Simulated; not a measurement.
CdPd:

```
Cd Pd
1.0
     3.02760    0.00000    0.00000
     0.00000    3.02760    0.00000
     0.00000    0.00000    3.63100
Cd Pd
1 1
Direct
  0.00000 0.00000 0.00000
  0.50000 0.50000 0.50000
```

- Program: an electronic-structure code
- Task: single point
- Functional: PBE
- Potentials or basis: built-in PAW
- Cutoff: 420 eV (not typed: the program's choice for these potentials)
- k mesh: 9 × 9 × 7
- Occupations: fermi-dirac, width 0.05 eV
- Spin: no spin polarisation

On this cell: pressure 6.2 GPa; largest force under 0.003 eV/Å; band gap on the k mesh none (metal or under the smearing width).

The same run follows on a disturbed copy (atoms moved at random, drawn with an rms of 0.05 Å):

```
CELL_PARAMETERS angstrom
3.02760 0.00000 0.00000
0.00000 3.02760 0.00000
0.00000 0.00000 3.63100
ATOMIC_POSITIONS crystal
Cd 0.99706 0.99764 0.00069
Pd 0.49201 0.50367 0.48542
```

Task: What does the disturbed cell give?

Result: The energy (extrapolated to zero smearing) moves by +6.2 meV/atom; pressure 6.5 GPa; largest force 0.418 eV/Å; band gap on the k mesh none (metal or under the smearing width).

Forces on the atoms (eV/Å):
```
Cd  -0.075  0.089 -0.401
Pd   0.075 -0.089  0.401
```

Stress tensor (GPa, compression positive):
```
 6.11 -0.02  0.10
-0.02  6.10 -0.12
 0.10 -0.12  7.18
```

Cost: of two timed runs behind this (PBE single point; inputs of 2 atoms), the shorter needed 1.4 s of wall time and the longer 9.4 s, on 2 threads of Arm Neoverse V1. Launch command: `dft run input.yaml --threads 2 --pin off --max-ram 5120MiB --backend cpu --events-out ev --progress --plain --runs-dir out`. The hosts were shared, so the times are rough. The program was a development build.
